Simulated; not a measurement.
Program: an electronic-structure code.

Input:

```yaml
crystal:
  lattice:
    - [-4.58, -7.932793, 0.0]
    - [6.87, -3.966396, 0.0]
    - [0.0, 0.0, 7.494]
  atoms:
    - { symbol: Ag, position: [0.36955, 0.36598622, -0.12288224] }
    - { symbol: Ag, position: [0.44142653, 0.5382316, 0.53616143] }
    - { symbol: I, position: [0.4845155, 0.30975872, 0.2633869] }
    - { symbol: I, position: [0.58469807, 0.72814728, 0.82468821] }
    - { symbol: Ag, position: [0.21754269, 0.73709827, 0.03823705] }
    - { symbol: Ag, position: [0.26848163, 0.2021802, 0.52049194] }
    - { symbol: I, position: [0.25534474, 0.82381861, 0.39764308] }
    - { symbol: I, position: [0.1902124, 0.07828449, 0.8703458] }
    - { symbol: Ag, position: [0.06554463, 0.3905608, 0.00809276] }
    - { symbol: Ag, position: [0.16288475, 0.56895808, 0.66863603] }
    - { symbol: I, position: [0.00647645, 0.35858352, 0.37976437] }
    - { symbol: I, position: [-0.07046081, 0.6863305, 0.87178993] }
    - { symbol: Ag, position: [0.71241654, 1.02586885, 0.07197479] }
    - { symbol: Ag, position: [0.76845078, 0.13896551, 0.45940489] }
    - { symbol: I, position: [0.74683272, 0.81176906, 0.34608288] }
    - { symbol: I, position: [0.69119214, 0.25185234, 0.80414679] }
    - { symbol: B, position: [0.36141023, 0.64370124, 0.83605228] }
magnetization:
  spin_polarized: true
basis:
  ecutwfc: 420.0
kpoints:
  mp_grid: { grid: [1, 2, 2] }
hamiltonian:
  xc: pbe
scf:
  occupations: { method: gaussian, width: 0.02 }
  lower_state_search: "off"
  max_iter: 5
neb:
  images: 5
  f_tol: 0.05
  initial_path: linear
  max_iterations: 8
  optimiser: fire
  final_atoms:
    - { symbol: Ag, position: [0.44364794, 0.28836839, -0.01007205] }
    - { symbol: Ag, position: [0.50458885, 0.6586962, 0.45387583] }
    - { symbol: I, position: [0.46275235, 0.31539058, 0.36997354] }
    - { symbol: I, position: [0.52728289, 0.61734815, 0.84122447] }
    - { symbol: Ag, position: [0.25168109, 0.69327679, -0.00489767] }
    - { symbol: Ag, position: [0.19990748, 0.36009601, 0.63079316] }
    - { symbol: I, position: [0.27106679, 0.8674973, 0.30532378] }
    - { symbol: I, position: [0.22297951, 0.04881628, 0.82568501] }
    - { symbol: Ag, position: [0.12966011, 0.3501771, 0.01155783] }
    - { symbol: Ag, position: [0.21963048, 0.72847425, 0.6287535] }
    - { symbol: I, position: [-0.00676934, 0.3388241, 0.34360544] }
    - { symbol: I, position: [-0.11925436, 0.60376405, 0.80931197] }
    - { symbol: Ag, position: [0.71009557, 0.85608818, 0.01694961] }
    - { symbol: Ag, position: [0.72071468, 0.14809954, 0.49956261] }
    - { symbol: I, position: [0.76649289, 0.82265625, 0.37219773] }
    - { symbol: I, position: [0.72382066, 0.16950728, 0.87132408] }
    - { symbol: B, position: [0.11031891, 0.55727461, 0.81230842] }
  order_check: true
```

Launched with:

```bash
$ dft run input.yaml --threads 4 --pin off --max-ram 10240MiB --backend cpu --events-out ev --progress --plain --runs-dir out
```

**Question.** What happens when this is run?

**Answer.** No converged result was reached.

```
[...]
Error: did not converge after 5 iterations: dr2 = 1.92e-2 (threshold 1.00e-7), under the density mixer `msr1`, which `scf.mixing.algorithm: auto` chose by the deck's other keys (type `scf.mixing.algorithm: msr1` to keep it); raise `scf.max_iter`, which need not help a stalled SCF, or adjust the mixing (`scf.mixing`) or, under a smearing, its width (`scf.occupations.width`, in either direction: another width is another result); this run sums exchange and correlation on more points than the dense …
```

Time and hardware: the PBE path search behind this (17 atoms in its input) lasted 3.1 s of wall time on 4 threads of Intel Xeon Platinum 8488C (Sapphire Rapids), with a peak memory of 1.9 GiB. The host was shared, so the time is rough. The program was a development build.
